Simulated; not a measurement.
# GeH₂+ (doublet): correlated methods under varied settings, part 2 of 2

Gaussian basis; the settings change from run to run. Earlier steps stand in the parts before.

### Step 7. BCCD(T) on ROHF/def2-SVPD

Input file in.yaml:

```yaml
crystal:
  periodic: [false, false, false]
  atoms:
    - {symbol: Ge, position_ang: [0.000000, -0.020660, 0.000000]}
    - {symbol: H, position_ang: [0.000000, 0.744460, -1.349862]}
    - {symbol: H, position_ang: [0.000000, 0.744460, 1.349862]}
basis:
  gaussian: {orbitals: def2-SVPD}
total_charge: 1
magnetization: {spin_polarized: false, initial_magnetization: 1}
correlation: {method: bccd_t, electrons: valence}
```

On the command line:

```
> dft run in.yaml --threads 1 --pin off --events-out ev --progress --plain --max-ram 2393MiB
```

What it wrote:

```text
Functional definition: HF
  name "HF"
  cite "Fock, Z. Phys. 61, 126 (1930) doi:10.1007/BF01340294"
  parent pbe
  exchange = exact_x
  correlation = 0
527 factors; integrals over basis functions are off by at most 1.1e-3 eV
mean field evaluation 1: about -56488.2261 eV, gradient 7.4e0 eV
mean field evaluation 2: about -56488.2269 eV, gradient 7.4e0 eV
mean field evaluation 4: about -56488.6516 eV, gradient 7.8e-1 eV
mean field evaluation 8: about -56488.6573 eV, gradient 4.9e-4 eV
mean field evaluation 16: about -56488.6568 eV, gradient 2.4e-1 eV
mean field evaluation 32: about -56486.3707 eV, gradient 1.9e0 eV
mean field -56488.65726425 eV, -2075.9198650742 hartree, gradient 8.5e-7 eV, S^2 0.750000; 1 other end points of the search recorded, 0 dependent functions left out
determinant -56488.65726425 eV, -2075.9198650742 hartree, with singles and doubles -56494.24757123 eV, -2076.1253050664 hartree
determinant -56486.38749378 eV, -2075.8364525476 hartree, with singles and doubles -56492.33813185 eV, -2076.0551344634 hartree
9 core orbitals not correlated: weight in the atoms' cores, before any rotation towards them, 1.000 or more for the frozen orbitals, at most 0.000 for the correlated occupied ones
reference -56488.65726425 eV, -2075.9198650742 hartree; 8, 7 occupied and 37, 38 virtual orbitals, 527 factors
second order -5.29446222 eV of doubles, -0.03355433 eV of singles
cycle   1  -5.56592882 eV  change   -1.1e-1 eV  update   1.8e-2
cycle   2  -5.56966999 eV  change   -3.7e-3 eV  update   5.8e-3
cycle   3  -5.57345095 eV  change   -3.8e-3 eV  update   2.3e-3
cycle   4  -5.57371269 eV  change   -2.6e-4 eV  update   9.0e-4
cycle   5  -5.57421982 eV  change   -5.1e-4 eV  update   3.7e-4
cycle   6  -5.57405422 eV  change    1.7e-4 eV  update   1.3e-4
cycle   7  -5.57413313 eV  change   -7.9e-5 eV  update   4.4e-5
cycle   8  -5.57410936 eV  change    2.4e-5 eV  update   1.5e-5
cycle   9  -5.57411804 eV  change   -8.7e-6 eV  update   5.6e-6
perturbative correction -0.16367005 eV, -0.0060147635 hartree
Total energy: -56494.39505235 eV, -2076.1307248975 hartree
```

It took 2.8 s on 1 thread of Arm Neoverse V2, shared host.

From the report: correlation -5.7378 eV; largest double amplitude 0.05.

### Step 8. NEVPT2(7,6)/cc-pVDZ

in.yaml, as its differences from that of step 7:

```diff
@@ -7,5 +7,5 @@
 basis:
-  gaussian: {orbitals: def2-SVPD}
+  gaussian: {orbitals: cc-pVDZ}
 total_charge: 1
 magnetization: {spin_polarized: false, initial_magnetization: 1}
-correlation: {method: bccd_t, electrons: valence}
+correlation: {method: sc_nevpt2, electrons: valence, active_space: {window: {electrons: 7, orbitals: 6}}}
```

The command is unchanged.

What it wrote:

```text
Functional definition: HF
  name "HF"
  cite "Fock, Z. Phys. 61, 126 (1930) doi:10.1007/BF01340294"
  parent pbe
  exchange = exact_x
  correlation = 0
413 factors; integrals over basis functions are off by at most 1.2e-3 eV
mean field evaluation 1: about -56494.5232 eV, gradient 6.7e0 eV
mean field evaluation 2: about -56494.5235 eV, gradient 6.7e0 eV
mean field evaluation 4: about -56494.9237 eV, gradient 4.8e-1 eV
mean field evaluation 8: about -56494.9271 eV, gradient 8.2e-6 eV
mean field -56494.92708928 eV, -2076.1502768939 hartree, gradient 2.2e-6 eV, S^2 0.750000; 0 other end points of the search recorded, 0 dependent functions left out
reference -56494.92708928 eV, -2076.1502768939 hartree; 17, 16 occupied and 20, 21 virtual orbitals, 413 factors
state -56495.84149810 eV, -2076.1838807985 hartree
state -56495.84149810 eV, -2076.1838807985 hartree; corrected -56497.14081052 eV, -2076.2316296492 hartree
state -56495.55575331 eV, -2076.1733798711 hartree
state -56495.55575331 eV, -2076.1733798711 hartree; corrected -56497.06353973 eV, -2076.2287899998 hartree
state -56495.84149810 eV, -2076.1838807985 hartree; corrected -56497.14081052 eV, -2076.2316296492 hartree
2 active orbitals were swapped for others, from the solution at -56495.55574734 eV, -2076.1733796515 hartree to that at -56495.84148946 eV, -2076.1838804810 hartree; typed "places" are swapped only where nearly empty or full, and so, without "given_window_search", are "orbital_numbers", "shells" and a window whose orbitals a file names under [Active]
Total energy: -56497.14081052 eV, -2076.2316296492 hartree
```

It took 2.8 s on 1 thread of Arm Neoverse V2, shared host.

From the report: 150 determinants; active occupations 2.00, 1.98, 1.96, 1.00, 0.03, 0.02.

### Step 9. HF/cc-pVDZ

in.yaml, as its differences from that of step 8:

```diff
@@ -9,3 +9,5 @@
 total_charge: 1
-magnetization: {spin_polarized: false, initial_magnetization: 1}
-correlation: {method: sc_nevpt2, electrons: valence, active_space: {window: {electrons: 7, orbitals: 6}}}
+magnetization: {spin_polarized: true, initial_magnetization: 1}
+hamiltonian: {xc: hf}
+accuracy: high
+output: {forces: true, orbitals: {seedname: orbitals}}
```

The command is unchanged.

What it wrote:

```text
Functional definition: HF
  name "HF"
  cite "Fock, Z. Phys. 61, 126 (1930) doi:10.1007/BF01340294"
  parent pbe
  exchange = exact_x
  correlation = 0
719 factors; integrals over basis functions are off by at most 4.4e-9 eV
mean field evaluation 1: about -56494.5266 eV, gradient 6.0e0 eV
mean field evaluation 2: about -56494.5307 eV, gradient 6.0e0 eV
mean field evaluation 4: about -56494.9800 eV, gradient 4.4e-1 eV
mean field evaluation 8: about -56494.9845 eV, gradient 6.1e-7 eV
mean field -56494.98448006 eV, -2076.1523859665 hartree, gradient 2.1e-8 eV, S^2 0.756873; 0 other end points of the search recorded, 0 dependent functions left out
the calculation of the forces begins
reference -56494.98448006 eV, -2076.1523859665 hartree; 17, 16 occupied and 20, 21 virtual orbitals, 719 factors
Total energy: -56494.98448006 eV, -2076.1523859665 hartree
Atom 0 at     0.000000    -0.020660     0.000000 Å, force    -0.000000     0.301754     0.000000 eV/Å
Atom 1 at     0.000000     0.744460    -1.349862 Å, force     0.000000    -0.150877     0.282270 eV/Å
Atom 2 at     0.000000     0.744460     1.349862 Å, force    -0.000000    -0.150877    -0.282270 eV/Å
Dipole moment:     0.000000     0.041836     0.000000 e Å
```

It took 1.1 s on 1 thread of Arm Neoverse V2, shared host.

From the report: ⟨S²⟩ of the determinant 0.757 (pure doublet: 0.75).

### Step 10. CCSD(T)/def2-SVPD

Input file in.yaml:

```yaml
crystal:
  periodic: [false, false, false]
  atoms:
    - {symbol: Ge, position_ang: [0.000000, -0.020660, 0.000000]}
    - {symbol: H, position_ang: [0.000000, 0.744460, -1.349862]}
    - {symbol: H, position_ang: [0.000000, 0.744460, 1.349862]}
basis:
  gaussian: {orbitals: def2-SVPD}
total_charge: 1
magnetization: {spin_polarized: true, initial_magnetization: 1}
hamiltonian: {xc: {name: r2SCAN}, pseudopotentials: {relativity: none}}
correlation: {method: ccsd_t, electrons: outside_noble_gas}
accuracy: high
scf: {lower_state_search: off}
output: {forces: true}
```

The command is unchanged.

What it wrote:

```text
Functional definition: r2SCAN
  name "r2SCAN"
  cite "Furness, Kaplan, Ning, Perdew & Sun, J. Phys. Chem. Lett. 11, 8208 (2020) doi:10.1021/acs.jpclett.0c02405"
  cite "Furness, Kaplan, Ning, Perdew & Sun, J. Phys. Chem. Lett. 11, 9248 (2020) doi:10.1021/acs.jpclett.0c03077"
  parent r2scan
  parameter k0 = 0.174
  parameter k1 = 0.065
  parameter a1 = 4.9479
  exchange = r2scan_x(k0 = k0, k1 = k1, a1 = a1)
  correlation = r2scan_c
these checks for a lower state are left out or cut short: starts, cluster_reference, orbital_swaps, neighbouring_geometries, increment
956 factors; integrals over basis functions are off by at most 3.9e-9 eV
mean field evaluation 1: about -56532.3186 eV, gradient 7.7e0 eV
mean field evaluation 2: about -56532.3201 eV, gradient 7.7e0 eV
mean field evaluation 4: about -56532.7615 eV, gradient 1.7e0 eV
mean field evaluation 8: about -56532.7682 eV, gradient 7.3e-3 eV
mean field evaluation 16: about -56532.7682 eV, gradient 9.9e-8 eV
mean field -56532.76818564 eV, -2077.5409115356 hartree, gradient 5.8e-8 eV, S^2 0.753383; 0 other end points of the search recorded, 0 dependent functions left out
14 core orbitals not correlated: weight in the atoms' cores, before any rotation towards them, 0.999 or more for the frozen orbitals, at most 0.000 for the correlated occupied ones
reference -56488.29360684 eV, -2075.9065009108 hartree; 3, 2 occupied and 37, 38 virtual orbitals, 956 factors
second order -1.78207872 eV of doubles, -0.14896383 eV of singles
cycle   1  -2.28428443 eV  change   -3.5e-1 eV  update   4.5e-2
cycle   2  -2.42240449 eV  change   -1.4e-1 eV  update   1.6e-2
cycle   3  -2.42667294 eV  change   -4.3e-3 eV  update   3.7e-3
cycle   4  -2.42756053 eV  change   -8.9e-4 eV  update   1.2e-3
cycle   5  -2.42741547 eV  change    1.5e-4 eV  update   3.9e-4
cycle   6  -2.42739126 eV  change    2.4e-5 eV  update   1.1e-4
cycle   7  -2.42742766 eV  change   -3.6e-5 eV  update   4.0e-5
cycle   8  -2.42742644 eV  change    1.2e-6 eV  update   1.4e-5
cycle   9  -2.42742295 eV  change    3.5e-6 eV  update   3.9e-6
cycle  10  -2.42742433 eV  change   -1.4e-6 eV  update   1.3e-6
cycle  11  -2.42742443 eV  change   -1.0e-7 eV  update   5.3e-7
cycle  12  -2.42742436 eV  change    6.5e-8 eV  update   2.0e-7
cycle  13  -2.42742429 eV  change    7.4e-8 eV  update   5.7e-8
cycle  14  -2.42742429 eV  change   -1.6e-9 eV  update   2.2e-8
cycle  15  -2.42742428 eV  change    6.6e-9 eV  update   1.3e-8
cycle  16  -2.42742420 eV  change    8.5e-8 eV  update   5.3e-8
cycle  17  -2.42742417 eV  change    2.5e-8 eV  update   1.6e-8
cycle  18  -2.42742417 eV  change    3.0e-9 eV  update   3.9e-9
cycle  19  -2.42742417 eV  change   5.4e-10 eV  update   1.2e-9
cycle  20  -2.42742417 eV  change   4.4e-10 eV  update  4.6e-10
perturbative correction -0.04366189 eV, -0.0016045449 hartree
the calculation of the forces begins
Total energy: -56490.76469290 eV, -2075.9973116485 hartree
Atom 0 at     0.000000    -0.020660     0.000000 Å, force     0.000000    -0.020634     0.000000 eV/Å
Atom 1 at     0.000000     0.744460    -1.349862 Å, force     0.000000     0.010317    -0.002533 eV/Å
Atom 2 at     0.000000     0.744460     1.349862 Å, force     0.000000     0.010317     0.002533 eV/Å
Dipole moment:     0.000000     0.051269     0.000000 e Å
Checks for a lower state left out: starts, cluster_reference, orbital_swaps, neighbouring_geometries, increment
```

Wall time 21 s (1 thread of Arm Neoverse V2, shared host); peak memory 0.26 GiB.

From the report: ⟨S²⟩ of the determinant 0.753 (pure doublet: 0.75); correlation -2.4711 eV; T1 0.024; largest double amplitude 0.05. The orbitals are Kohn-Sham ones, so correlation energy and T1 don't compare with those on Hartree-Fock orbitals.

### Step 11. All runs side by side

```
                                                         level         correlated  functions  energy (eV)    time
                                          MP2 on UHF/def2-TZVP  outside noble gas         60  -56497.7335  0.42 s
                                             CASCI(3,3)/STO-3G                            20  -55854.7834  0.12 s
                                       NEVPT4(SD)(5,3)/cc-pVDZ  outside noble gas         37  -56497.0284  0.57 s
CCSD(T) on ROHF/STO-3G (beside a point charge, relativity set)  outside noble gas         20  -56315.0082  0.24 s
                                     BCCD(T) on ROHF/def2-TZVP  outside noble gas         60  -56498.3186     2 s
                                     BCCD(T) on ROHF/def2-SVPD            valence         54  -56494.3951   2.8 s
                                           NEVPT2(7,6)/cc-pVDZ            valence         37  -56497.1408   2.8 s
                                                    HF/cc-pVDZ                            37  -56494.9845   1.1 s
                        CCSD(T)/def2-SVPD (on r2SCAN orbitals)  outside noble gas         54  -56490.7647    21 s
```

### Step 12. What came out

What follows sums up all 2 parts.

| quantity | value |
| --- | --- |
| runs | 9 |
| quickest | CASCI(3,3)/STO-3G, 0.12 s |
| slowest | CCSD(T)/def2-SVPD (on r2SCAN orbitals), 21 s |

Total energies in different bases, with other cores or another treatment of relativity can't be set against each other. CCSD(T)/def2-SVPD (on r2SCAN orbitals) took 171 times as long as CASCI(3,3)/STO-3G; the jobs differ in more than the method.
